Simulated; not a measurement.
# GdNbO4 (C2/c): melt, quench and glass

Aim: pack the atoms of GdNbO4 (C2/c) at random at 1.22 times the crystal's volume, melt them at 3794 K, quench, and relax to a glass.

Program: an electronic-structure code. Level of theory: DFT PBE, scalar-relativistic, plane waves, PAW. These are calculated values, not measurements.

### Step 1. The starting structure

The cell holds 18 atoms (Gd3Nb3O12): a = 6.587 Å, b = 6.587 Å, c = 6.587 Å, α = 90.00°, β = 90.00°, γ = 90.00°.

The coordinates of this cell stand in the input of its own run.

The host was relaxed before at PBE: a = 7.234 Å, b = 11.242 Å, c = 5.175 Å, α = 90.00°, β = 132.08°, γ = 90.00° (conventional cell), 13.015 Å³/atom.

### Step 2. Relaxing the overlaps of the random packing

The input, input.yaml:

```yaml
crystal:
  lattice:
    - [6.5870585797, 0.0, 0.0]
    - [0.0, 6.5870585797, 0.0]
    - [0.0, 0.0, 6.5870585797]
  atoms:
    - { symbol: Gd, position: [0.5236659348, 0.6808224003, 0.062928948], spin: 7.51 }
    - { symbol: Gd, position: [0.9085803284, 0.9652375821, 0.6123120335], spin: 7.51 }
    - { symbol: Gd, position: [0.3914604559, 0.1207978142, 0.8922942081], spin: 7.51 }
    - { symbol: Nb, position: [0.8312492825, 0.4279963239, 0.4921441259] }
    - { symbol: Nb, position: [0.0047835053, 0.5948776884, 0.9210130758] }
    - { symbol: Nb, position: [0.3190607949, 0.5337662147, 0.5463436943] }
    - { symbol: O, position: [0.8018611829, 0.5485637861, 0.738805777] }
    - { symbol: O, position: [0.2853141022, 0.9883568472, 0.267324681] }
    - { symbol: O, position: [0.828538412, 0.3557104269, 0.1552035499] }
    - { symbol: O, position: [0.1588680915, 0.3488427526, 0.5664656344] }
    - { symbol: O, position: [0.1817260626, 0.4255508575, 0.9267449007] }
    - { symbol: O, position: [0.889484482, 0.6893353046, 0.2973920392] }
    - { symbol: O, position: [0.595186683, 0.4652133629, 0.4104813509] }
    - { symbol: O, position: [0.6116948412, 0.8571049527, 0.6436402366] }
    - { symbol: O, position: [0.1760131523, 0.7957453572, 0.9575991196] }
    - { symbol: O, position: [0.6745034986, 0.1056936719, 0.3572752815] }
    - { symbol: O, position: [0.7189225258, 0.0348530776, 0.0001650548] }
    - { symbol: O, position: [0.2543758811, 0.878063794, 0.6066152201] }
basis:
  ecutwfc: 420
kpoints:
  mp_grid: { grid: [1, 1, 1] }
hamiltonian:
  xc: pbe
scf:
  occupations: { method: gaussian, width: 0.1 }
  lower_state_search: "off"
  convergence: { dr2_threshold: 0.0001 }
output:
  forces: true
  stress: false
  eigenvalues: true
  populations: true
  hubbard: { sites: [{ species: Gd, l: f }] }
magnetization:
  spin_polarized: true
relax:
  adjacent_minimum: "off"
  f_tol: 0.3
  max_steps: 10
```

Run with:

```console
dft run input.yaml --threads 8 --pin off --max-ram 14336MiB --backend cpu --events-out ev --progress --plain --runs-dir out
```

Log:

```text
Warning: scf.convergence.dr2_threshold = 1e-4 eV is looser than this run's default, which is 1e-7 eV or tighter. The error in the forces grows as the threshold's square root, so leave the key out unless less accurate forces are enough
Warning: RAYON_NUM_THREADS=8 ignored (pool sized by the plan → 8); use --threads N
Gd: projections on atomic orbitals take those of the free atom [Kr 4d10] 4f7 5s2 5p6 5d1 6s2, of charge +0.00 (hamiltonian.pseudopotentials.projection_atoms); the dataset's partial waves leave at most 2.5e-4 of an orbital's norm unspanned inside its sphere
Engine: dft, aarch64-unknown-linux-gnu
Pseudopotentials: kind: paw
Pseudopotential: Gd, paw, valence charge 18, recommended cutoff 420 eV (normal), Gd.paw
Pseudopotential: Nb, paw, valence charge 13, recommended cutoff 420 eV (normal), Nb.paw
Pseudopotential: O, paw, valence charge 6, recommended cutoff 420 eV (normal), O.paw
Functional definition: PBE
  parameter kappa = 0.804
  parameter beta = 0.06672455060314922
  exchange = pbe_x(kappa = kappa, mu = beta*pi^2/3)
  correlation = pbe_c(beta = beta)
Crystal: 18 atoms, lattice volume = 285.808 Å³
Basis set: ecut = 420 eV, 5575 PW (Γ), exchange–correlation on 90×90×90 points (8 copies of the dense FFT grid, shifted against one another)
Bands: 113, of which v1, the nominal top of the filled ones, is band 83 counted from 1 (82 counted from 0)
Symmetry: 1 space group operations
Space group: P1 (ITA 1), of the structure as read, at distance tolerance 6.6e-5 Å
Magnetic group: BNS 1.1 (UNI 1), of the structure as read, at distance tolerance 6.6e-5 Å
k-points: 1
Non-local potential: Gd, projectors of the file, l = 0: 3, l = 1: 2, l = 2: 2, l = 3: 3
Non-local potential: Nb, projectors of the file, l = 0: 3, l = 1: 2, l = 2: 2, l = 3: 1
Non-local potential: O, projectors of the file, l = 0: 2, l = 1: 2, l = 2: 1
PAW form: soft (Blöchl's): semilocal exchange-correlation on the pseudo side does not see the compensation charge
PAW one-centre angular grid: Gd, 590 points (default); XC on 64 Gauss nodes
PAW one-centre angular grid: Nb, 590 points (default); XC on 64 Gauss nodes
PAW one-centre angular grid: O, 110 points (default); XC on 64 Gauss nodes
Initial density: superposition of atomic densities (chi_scale 0.1, normalization cell, long waves kept (reshape's long-wave potential 0.23 eV rms))
Starting moments: Σ|m| = 22.53 μB on 3 of 18 sites
Initial wavefunctions: pseudopotential atomic-orbital guess
Functional: x = pbe(κ = 0.804, μ = 0.2195149727645171), c = pbe(β = 0.06672455060314922)
SCF iter   1: F=—  HF=-48555.894423 eV  |F-HF|=—  |Δ(HF+E_count)|=         —  Δρ=5.28e-1 (↑2.05e-1 ↓5.28e-1)  dr2=2.08e3  dr2_m=9.47e1  M=2.429 μB ∫|m|=3.224 μB  β_m=0.02  ethr=3.10e-3  ⟨swp⟩=6.0  Hψ=803  notcnv=0
Mixer restart at iter 1: flushing history
preconditioner: auto → Kerker (q_TF=auto, 2.490 Å⁻¹)  [metal: Δε(μ)=0.061 eV  Ē_g=11.579 eV  σ=0.100 eV  W_gap=0.33  n_scr=80 (ndim 8)  ℏωp=25.5 eV  f_vac=0.024  D(μ)=12.86/eV (n_scr^D=92)]
spin=Collinear: Kerker preconditioning applied to the charge; magnetization (m = ρ↑ − ρ↓) channel mixes plain (no charge-response kernel on spin).
SCF iter   2: F=—  HF=-48510.319029 eV  |F-HF|=—  |Δ(HF+E_count)|=    4.56e1  Δρ=5.02e-1 (↑1.92e-1 ↓5.02e-1)  dr2=1.88e3  dr2_m=8.67e1  M=2.523 μB ∫|m|=3.106 μB  β_m=0.02  ethr=3.10e-3  ⟨swp⟩=2.0  Hψ=424  notcnv=0  defer=32
Mixer restart at iter 2: flushing history
SCF iter   3: F=—  HF=-48473.606276 eV  |F-HF|=—  |Δ(HF+E_count)|=    3.67e1  Δρ=3.92e-1 (↑1.70e-1 ↓3.92e-1)  dr2=1.22e3  dr2_m=5.92e1  M=6.285 μB ∫|m|=7.446 μB  β_m=0.03  ethr=3.10e-3  ⟨swp⟩=2.5  Hψ=423  notcnv=0  defer=35
Mixer restart at iter 3: flushing history
SCF iter   4: F=—  HF=-48458.019009 eV  |F-HF|=—  |Δ(HF+E_count)|=    1.56e1  Δρ=2.50e-1 (↑1.35e-1 ↓2.50e-1)  dr2=4.07e2  dr2_m=4.64e1  M=16.353 μB ∫|m|=16.900 μB  β_m=0.03  ethr=3.10e-3  ⟨swp⟩=2.5  Hψ=420  notcnv=0  defer=36
Mixer restart at iter 4: flushing history
[... 48 lines left out ...]
SCF iter  47: F=-48455.698386 eV  HF=-48455.698396 eV  |F-HF|=1.02e-5  |Δ(HF+E_count)|=   4.05e-6  Δρ=4.80e-5 (↑4.79e-5 ↓4.80e-5)  dr2=1.67e-5  dr2_m=3.21e-6  M=17.487 μB ∫|m|=25.048 μB  ethr=9.50e-9  ⟨swp⟩=13.0  Hψ=1052  notcnv=0
SCF 1 converged in 47 iterations: F = -48455.698386 eV  dr2 = 1.67e-5
relax step   1: F+E_penalty+E_count = -48455.69838559 eV  Δ(F+E_penalty+E_count) = +0.000e0 eV  max|allowed force component| = 1.080e1 eV/Å  Δτ_max = 0.0000 Å  (47 SCF iters, accepted)
[... 20 lines left out ...]
relax step   2: F+E_penalty+E_count = -48463.78960322 eV  Δ(F+E_penalty+E_count) = -8.091e0 eV  max|allowed force component| = 6.604e0 eV/Å  Δτ_max = 0.1947 Å  (14 SCF iters, accepted)
[... 46 lines left out ...]
relax step   5: F+E_penalty+E_count = -48474.50529160 eV  Δ(F+E_penalty+E_count) = -2.211e0 eV  max|allowed force component| = 1.503e0 eV/Å  Δτ_max = 0.1949 Å  (9 SCF iters, accepted)
[... 66 lines left out ...]
relax step  10: F+E_penalty+E_count = -48480.76884781 eV  Δ(F+E_penalty+E_count) = -5.431e-1 eV  max|allowed force component| = 8.146e-1 eV/Å  Δτ_max = 0.1952 Å  (7 SCF iters, accepted)
Step failed. What follows is not a result of the run: it is the report of the last solve that finished, which converged after 7 SCF iterations.
Magnetization: 21.0000 μB (93.0000 up, 72.0000 down)
Absolute magnetization: 21.0706 μB (∫|ρ↑−ρ↓|, with the PAW one-centre terms)
Spin contamination: 0.0256 ħ² per cell (⟨S²⟩ above its minimum at these occupations)
Per-site moments (μB) at R_I (Å): [(6.6417103090825576, 0.8466982439499984), (6.668445718922286, 0.8569485216882674), (6.62720270597895, 0.8364664235366087), (0.0032969200112956303, 0.7495014927436076), (0.00216235386347633, 0.7646886307005191), (0.0022858124179609748, 0.7359483285674516), (0.0023426969405405083, 0.7646886307005191), (0.012328878559412285, 0.8364664235366087), (0.004233017987888837, 0.8032948371794545), (0.003015773596099333, 0.7691324422022873), (-0.0038694711916490068, 0.8130638786248342), (0.0006003020237558322, 0.8753220135432587), (-8.199330335565529e-5, 0.8143467709742801), (-0.0019234253547953043, 0.7651102191157013), (-0.00031496471325229624, 0.781118570741465), (-0.0031009759074030153, 0.7495014927436076), (0.021582643273969877, 0.8569485216882674), (0.0021239497921000197, 0.7359483285674516)]
Free energy (F): -48480.768848 eV
Harris-Foulkes:  -48480.768849 eV  (|F-HF|=1.12e-6)
Internal energy: -48480.768848 eV  (E = F + TS)
E sigma→0 (E₀):  -48480.768848 eV
Fermi energy:    8.922915 eV
--- Per-component energies (eV) ---
  E_band       = -882.675120
  E_kinetic    = 4495.968472
  E_local      = -16779.440559  (includes V_loc(G=0)·N_el)
  E_nonlocal   = 1792.158919
  E_hartree    = 6598.384139
  E_xc         = -2115.659781
  E_vxc        = -2531.480530  (∫ρ·V_xc dr)
  E_paw        = -30460.414679  (= ΣΔE_a)
  E_vpaw       = -1056.606562  (= ΣTr[D̂ρ^β])
  E_aug_tail   = 0.029213  (compensation charges beyond the density's cutoff)
  E_ewald      = -12011.794572
  E_smearing   = -0.000000  (= −TS)
  E_closure    = 0.000000  (closes the sum)
  Σ components = -48480.768848   (vs F -48480.768848, Δ=0.00e0)
--- Forces (eV/Å), atoms counted from 1 ---
  atom   1  Gd    -0.40502274     0.38754788    -0.48617382
  atom   2  Gd     0.19886899    -0.10977898     0.12554749
  atom   3  Gd     0.12294696    -0.26098819     0.14482908
  atom   4  Nb    -0.22834583    -0.51401468    -0.45398111
  atom   5  Nb    -0.08539952     0.54160644     0.33277591
  atom   6  Nb     0.12061664    -0.29692320    -0.81425355
  atom   7  O     -0.27821714     0.08523285    -0.14493267
  atom   8  O     -0.17534171     0.02071760     0.03971601
  atom   9  O      0.17095473    -0.08770662     0.44358131
  atom  10  O      0.54529680     0.11744873     0.37771818
  atom  11  O     -0.09479572     0.03800376     0.05172291
  atom  12  O      0.44950358    -0.29504435    -0.19669485
  atom  13  O     -0.05829333     0.14819291     0.06304753
  atom  14  O      0.09464528     0.20142878     0.74533832
  atom  15  O     -0.38539596     0.00791635    -0.15233890
  atom  16  O     -0.11059942     0.05240926     0.06620741
  atom  17  O     -0.10809453     0.30299268    -0.16281714
  atom  18  O      0.22697614    -0.33573472     0.02739952
  max |Σ_I F_I| component: 6.69e-3 eV/Å
--- Band table (eV) ---
[... 2 lines left out ...]
End of that report.
Error: geometry relaxation did not converge after 10 steps: max|allowed force component| = 8.15e-1 eV/Å (threshold 3.0e-1). Raise `relax.max_steps` over both its present limit and 10, loosen `relax.f_tol`, or start from a geometry closer to equilibrium. Where this run's directory can be resumed (`checkpoint.write`), a resume goes on for up to `relax.max_steps` more
```

Wall time 15 s (8 threads of Arm Neoverse V2, shared host); peak memory 0.56 GiB.

Step by step:

| step | energy from step 1 (eV/cell) | largest force component (eV/Å) |
| --- | --- | --- |
| 1 | 0.0000 | 10.7986 |
| 2 | -8.0912 | 6.6041 |
| 3 | -13.5822 | 3.9015 |
| 4 | -16.5958 | 3.1702 |
| 5 | -18.8069 | 1.5033 |
| 6 | -20.5568 | 1.6841 |
| 7 | -22.4342 | 1.5723 |
| 8 | -23.7619 | 1.9045 |
| 9 | -24.5273 | 1.2705 |
| 10 | -25.0705 | 0.8146 |

Step 1 is the start. The run ended unconverged after 10 steps.

The largest move, 1.13 Å, is shared by several atoms, O16 among them.

### Step 3. The hot run at 3794 K

The input, input.yaml:

```yaml
crystal:
  lattice:
    - [6.5870585797, 0.0, 0.0]
    - [0.0, 6.5870585797, 0.0]
    - [0.0, 0.0, 6.5870585797]
  atoms:
    - { symbol: Gd, position: [0.5765032987, 0.7265730131, 0.1112534512], spin: 7.51 }
    - { symbol: Gd, position: [0.8287816077, 0.8995359504, 0.6648412105], spin: 7.51 }
    - { symbol: Gd, position: [0.3710724552, 0.0866008694, 0.9099354329], spin: 7.51 }
    - { symbol: Nb, position: [0.8422496829, 0.4145546858, 0.414217965] }
    - { symbol: Nb, position: [0.0237664502, 0.5508343301, 0.9853206741] }
    - { symbol: Nb, position: [0.3078424118, 0.6230929861, 0.6035470843] }
    - { symbol: O, position: [0.8664823503, 0.5482314991, 0.7519597617] }
    - { symbol: O, position: [0.4022253587, 0.9713813719, 0.1937010252] }
    - { symbol: O, position: [0.8814207328, 0.3356258295, 0.1296279651] }
    - { symbol: O, position: [0.1159643551, 0.4028975859, 0.4854222809] }
    - { symbol: O, position: [0.2867390622, 0.4379235383, 0.8979318961] }
    - { symbol: O, position: [0.8789537743, 0.687806089, 0.2475915434] }
    - { symbol: O, position: [0.5310933488, 0.5397424293, 0.4217923625] }
    - { symbol: O, position: [0.5052617887, 0.7676561456, 0.742891526] }
    - { symbol: O, position: [0.1269921908, 0.8123156847, 0.9252012755] }
    - { symbol: O, position: [0.7386182985, 0.1739664201, 0.5006208705] }
    - { symbol: O, position: [0.7086867292, -0.0016737364, -0.060778418] }
    - { symbol: O, position: [0.1626355659, 0.8394677128, 0.5296710144] }
basis:
  ecutwfc: 420
kpoints:
  mp_grid: { grid: [1, 1, 1] }
hamiltonian:
  xc: pbe
scf:
  occupations: { method: gaussian, width: 0.1 }
  lower_state_search: "off"
  convergence: { dr2_threshold: 1.0e-06 }
output:
  forces: true
  stress: true
  eigenvalues: true
  populations: true
magnetization:
  spin_polarized: true
md:
  timestep: 2.0
  n_steps: 240
  ensemble: nvt_langevin
  friction: 0.04
  temperature: 3794
  initial_velocities: maxwell_boltzmann
  seed: 977217
```

Run with:

```console
dft run input.yaml --threads 8 --pin off --max-ram 14336MiB --backend cpu --events-out ev --progress --plain --runs-dir out
```

Log, cut to the lines that bear on the results:

```text
Warning: md: disabling space-group detection — thermal motion breaks the input geometry's symmetry, so no spatial operation reduces the k-mesh or symmetrises the density; time reversal is kept, so that k and −k are solved as one point where they differ and the mesh holds both, and exact [...]
Warning: scf.convergence.dr2_threshold = 1e-6 eV is looser than this run's default, which is 1e-7 eV or tighter. The error in the forces grows as the threshold's square root, so leave the key out unless less accurate forces are enough
Warning: output.stress: scf.convergence.dr2_threshold = 1e-6 eV is looser than the 1.8e-9 eV advised for a printed stress (1e-10 eV for each atom of the cell: 18). What an SCF threshold leaves in a stress goes as its square root, and in the free energy as the threshold itself, and one [...]
Warning: RAYON_NUM_THREADS=8 ignored (pool sized by the plan → 8); use --threads N
[...]
md step     0: t =     0.00 fs  T =  3583.2 K  F+E_penalty+E_count = -48480.76886687 eV  E_kin = 8.337011 eV  P_inst = 4.6199 GPa  (23 SCF iters)
[...]
md step     6: t =    12.00 fs  T =  2374.6 K  F+E_penalty+E_count = -48478.05583567 eV  E_kin = 5.524837 eV  P_inst = 4.4834 GPa  (9 SCF iters)
[...]
md step    12: t =    24.00 fs  T =  2952.5 K  F+E_penalty+E_count = -48477.19255811 eV  E_kin = 6.869443 eV  P_inst = 8.4783 GPa  (9 SCF iters)
[...]
md step    18: t =    36.00 fs  T =  3424.1 K  F+E_penalty+E_count = -48474.76413402 eV  E_kin = 7.966862 eV  P_inst = 17.1379 GPa  (9 SCF iters)
[...]
md step    24: t =    48.00 fs  T =  3561.6 K  F+E_penalty+E_count = -48474.58797021 eV  E_kin = 8.286757 eV  P_inst = 15.0415 GPa  (10 SCF iters)
md step    25: t =    50.00 fs  T =  3106.8 K  F+E_penalty+E_count = -48474.64267563 eV  E_kin = 7.228556 eV  P_inst = 14.5067 GPa  (9 SCF iters)
```

### Step 4. The output, continued: melt, thermostat set to 3794 K

Output, continued, cut to the lines that bear on the results:

```text
md step    26: t =    52.00 fs  T =  3139.3 K  F+E_penalty+E_count = -48474.51444883 eV  E_kin = 7.304035 eV  P_inst = 14.4341 GPa  (9 SCF iters)
[...]
md step    57: t =   114.00 fs  T =  3571.1 K  F+E_penalty+E_count = -48470.49880502 eV  E_kin = 8.308721 eV  P_inst = 15.1040 GPa  (10 SCF iters)
[...]
md step    88: t =   176.00 fs  T =  4605.8 K  F+E_penalty+E_count = -48474.19659275 eV  E_kin = 10.716155 eV  P_inst = 7.8388 GPa  (10 SCF iters)
[...]
md step   119: t =   238.00 fs  T =  3993.1 K  F+E_penalty+E_count = -48475.41326276 eV  E_kin = 9.290580 eV  P_inst = 1.3818 GPa  (10 SCF iters)
[...]
md step   149: t =   298.00 fs  T =  5273.6 K  F+E_penalty+E_count = -48476.27844316 eV  E_kin = 12.269907 eV  P_inst = 7.9709 GPa  (10 SCF iters)
md step   150: t =   300.00 fs  T =  5212.7 K  F+E_penalty+E_count = -48476.68719540 eV  E_kin = 12.128310 eV  P_inst = 8.0093 GPa  (10 SCF iters)
```

### Step 5. The log goes on: melt, thermostat set to 3794 K

The log, continued, cut to the lines that bear on the results:

```text
md step   151: t =   302.00 fs  T =  5597.4 K  F+E_penalty+E_count = -48476.75338352 eV  E_kin = 13.023460 eV  P_inst = 9.2784 GPa  (9 SCF iters)
[...]
md step   173: t =   346.00 fs  T =  4003.6 K  F+E_penalty+E_count = -48475.54013758 eV  E_kin = 9.315114 eV  P_inst = 8.2105 GPa  (10 SCF iters)
[...]
md step   195: t =   390.00 fs  T =  4264.7 K  F+E_penalty+E_count = -48474.68276261 eV  E_kin = 9.922495 eV  P_inst = 8.9549 GPa  (10 SCF iters)
[...]
     5     Nb     11.4837     0.0089
     6      O      6.5241     0.0056
     7      O      6.6326     0.0216
     8      O      6.5864     0.0092
     9      O      6.5930     0.0020
    10      O      6.5684     0.0154
    11      O      6.5032     0.0010
    12      O      6.5161     0.0366
    13      O      6.6291     0.0005
    14      O      6.5695     0.0244
    15      O      6.6418    -0.0006
    16      O      6.3662     0.0181
    17      O      6.6048     0.0104
  spilling = 0.004174 (of n_electrons = 165.000000)
```

Wall time 4.7 min (8 threads of Arm Neoverse V2, shared host); peak memory 0.57 GiB.

### Step 6. The trajectory

The trajectory, every 10 steps (energies from step 0); msd is the mean square displacement from the start, the centre of mass held:

| time (fs) | T (K) | potential energy change (meV/atom) | pressure (GPa) | msd O (Å²) | msd Nb (Å²) | msd Gd (Å²) |
| --- | --- | --- | --- | --- | --- | --- |
| 0.0 | 3583 | 0.0 | 4.6 | 0.000 | 0.000 | 0.000 |
| 20.0 | 2824 | 173.9 | 5.8 | 0.089 | 0.018 | 0.018 |
| 40.0 | 3837 | 346.1 | 16.4 | 0.164 | 0.071 | 0.058 |
| 60.0 | 3580 | 397.6 | 14.0 | 0.228 | 0.128 | 0.063 |
| 80.0 | 3838 | 366.7 | 2.1 | 0.311 | 0.176 | 0.077 |
| 100.0 | 4624 | 426.1 | 5.2 | 0.561 | 0.229 | 0.144 |
| 120.0 | 4912 | 449.1 | 13.3 | 0.710 | 0.298 | 0.207 |
| 140.0 | 3664 | 502.6 | 10.0 | 0.819 | 0.362 | 0.293 |
| 160.0 | 4160 | 470.4 | 12.0 | 0.874 | 0.463 | 0.256 |
| 180.0 | 4024 | 371.4 | 6.9 | 1.055 | 0.388 | 0.300 |
| 200.0 | 3259 | 349.4 | 14.7 | 1.155 | 0.384 | 0.386 |
| 220.0 | 3967 | 323.1 | 14.1 | 1.341 | 0.342 | 0.453 |
| 240.0 | 4554 | 282.2 | 1.2 | 1.625 | 0.409 | 0.513 |
| 260.0 | 3129 | 394.0 | 15.3 | 1.840 | 0.472 | 0.529 |
| 280.0 | 4472 | 272.8 | 7.2 | 2.026 | 0.485 | 0.515 |
| 300.0 | 5213 | 226.8 | 8.0 | 2.245 | 0.519 | 0.533 |
| 320.0 | 3132 | 308.2 | 5.1 | 2.415 | 0.640 | 0.494 |
| 340.0 | 2908 | 365.6 | 12.2 | 2.329 | 0.746 | 0.478 |
| 360.0 | 3649 | 299.6 | 7.2 | 2.631 | 0.862 | 0.486 |
| 380.0 | 3992 | 333.3 | 8.4 | 2.976 | 0.929 | 0.556 |
| 400.0 | 3051 | 341.0 | 9.2 | 2.837 | 1.134 | 0.533 |
| 420.0 | 4425 | 222.6 | 6.4 | 3.065 | 1.519 | 0.579 |
| 440.0 | 3658 | 261.7 | 9.5 | 3.298 | 1.789 | 0.556 |
| 460.0 | 3019 | 257.5 | 2.3 | 3.846 | 1.649 | 0.538 |
| 480.0 | 3822 | 446.6 | 2.3 | 3.933 | 1.576 | 0.580 |

time (fs), T (K) and a bar:
```
      0.0       3583 ############
     20.0       2824 ####
     42.0       3263 #########
     62.0       4068 ##################
     84.0       3609 #############
    104.0       3651 #############
    126.0       5219 ##############################
    146.0       4169 ###################
    166.0       3019 ######
    188.0       2453 
    208.0       3523 ############
    230.0       4221 ###################
    250.0       3926 ################
    272.0       3355 ##########
    292.0       4003 #################
    314.0       3172 ########
    334.0       3544 ############
    354.0       4689 ########################
    376.0       4298 ####################
    396.0       2865 ####
    418.0       4603 #######################
    438.0       4255 ####################
    460.0       3019 ######
    480.0       3822 ###############
```

Pair distribution over the second half of the run:

| r (Å) | g O–O | g Gd–O | g Nb–O |
| --- | --- | --- | --- |
| 0.68 | 0.00 | 0.00 | 0.00 |
| 0.84 | 0.00 | 0.00 | 0.00 |
| 1.00 | 0.00 | 0.00 | 0.00 |
| 1.16 | 0.00 | 0.00 | 0.00 |
| 1.32 | 0.00 | 0.00 | 0.00 |
| 1.48 | 0.00 | 0.00 | 0.01 |
| 1.64 | 0.00 | 0.00 | 0.96 |
| 1.80 | 0.00 | 0.34 | 4.48 |
| 1.96 | 0.07 | 1.21 | 4.62 |
| 2.12 | 0.34 | 2.79 | 2.96 |
| 2.28 | 0.80 | 2.47 | 1.67 |
| 2.44 | 1.20 | 2.10 | 0.73 |
| 2.60 | 1.49 | 1.60 | 0.64 |
| 2.76 | 1.49 | 1.10 | 0.46 |
| 2.92 | 1.53 | 0.95 | 0.28 |
| 3.08 | 1.38 | 0.63 | 0.29 |
| 3.24 | 1.40 | 0.51 | 0.32 |

First peaks of g(r) that rise above 1 (not always the tallest), and, where a minimum follows, the mean number of second-named atoms round a first-named one up to the next minimum:

| pair | peak (Å) | height | minimum (Å) | neighbours |
| --- | --- | --- | --- | --- |
| O–O | 2.68 | 1.5 | - | - |
| Gd–O | 2.20 | 2.9 | - | - |
| Nb–O | 1.88 | 5.1 | 3.00 | 6.1 |

(Part 1 of 4 ends here.)
